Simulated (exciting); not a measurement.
This exciting sodium run on TaCo needs a look.

The input input.xml:

```xml
<input>
  <title>TaCo</title>
  <structure speciespath="./" tshift="false">
    <crystal scale="6.0749584658">
      <basevect>1.000000000005 0.000000000000 0.000000000000</basevect>
      <basevect>0.000000000000 1.000000000005 0.000000000000</basevect>
      <basevect>0.000000000000 0.000000000000 1.000000000005</basevect>
    </crystal>
    <species speciesfile="Ta.xml" rmt="2.3">
      <atom coord="0.000000000000 0.000000000000 0.000000000000" bfcmt="0 0 0"/>
    </species>
    <species speciesfile="Co.xml" rmt="2">
      <atom coord="0.500000000000 0.500000000000 0.500000000000" bfcmt="0 0 -8"/>
    </species>
  </structure>
  <groundstate do="fromscratch" ngridk="1 1 1" rgkmax="8" gmaxvr="14" lmaxapw="10" lmaxmat="10" lmaxvr="8" xctype="LDA_PW" stype="Gaussian" swidth="0.00499791" nempty="28" ValenceRelativity="iora*" epsengy="1e-05" epspot="1e-05" maxscl="50" outputlevel="normal">
    <spin reducebf="0.5"/>
  </groundstate>
  <properties>
    <bandstructure>
      <plot1d>
        <path steps="120">
          <point coord="0 0 0" label="G"/>
          <point coord="0 0.5 0" label="X"/>
          <point coord="0.5 0.5 0" label="M"/>
          <point coord="0 0 0" label="G"/>
          <point coord="0.5 0.5 0.5" label="R"/>
          <point coord="0 0.5 0" label="X" breakafter="true"/>
          <point coord="0.5 0.5 0" label="M"/>
          <point coord="0.5 0.5 0.5" label="R"/>
        </path>
      </plot1d>
    </bandstructure>
    <dos nwdos="300" winddos="-0.6 0.5" inttype="tetra" ngrdos="100" nsmdos="1"/>
  </properties>
</input>
```

Potentials or basis: all-electron LAPW+lo, shipped species files, valence relativity iora*.

Run with:

```console
$ OMP_NUM_THREADS=1 exciting_smp
```

INFO.OUT:

```text
================================================================================
EXCITING SODIUM started
All units are atomic (Hartree, Bohr, etc.)
================================================================================

********************************************************************************
* Ground-state run starting from atomic densities                              *
********************************************************************************

++++++++++++++++++++++++++++++++++++++++++++++++++++++++++++++++++++++++++++++++
+ Starting initialization                                                      +
[... 761 lines left out ...]
[... 5 lines left out ...]
+ Self-consistent loop stopped                                                 +
++++++++++++++++++++++++++++++++++++++++++++++++++++++++++++++++++++++++++++++++
 STATE.OUT is written

********************************************************************************
* Groundstate module stopped                                                   *
********************************************************************************

--------------------------------------------------------------------------------
- CAUTION! Warnings have been written in file WARNING.OUT !                    -
--------------------------------------------------------------------------------
================================================================================
| EXCITING SODIUM stopped                                                      =
================================================================================
```

On the terminal:

```text
Info(bandstr):
[... 2 lines left out ...]
 Fermi energy is at zero in plot

 Vertex location lines written to BANDLINES.OUT

[... 4 lines left out ...]
   Fermi energy is at zero in plot

[... 2 lines left out ...]
```

Diagnose the run.

The calculation finished and met its thresholds. The input holds a flaw that was put in on purpose: one k point (ngridk = 1 × 1 × 1). The program doesn't stop on it, so the numbers can't be trusted though the run ends normally.

The LDA band structure behind this (2 atoms in its input) took 50 s on one thread of Intel Xeon 6975P-C (Granite Rapids). The host was shared with other jobs.
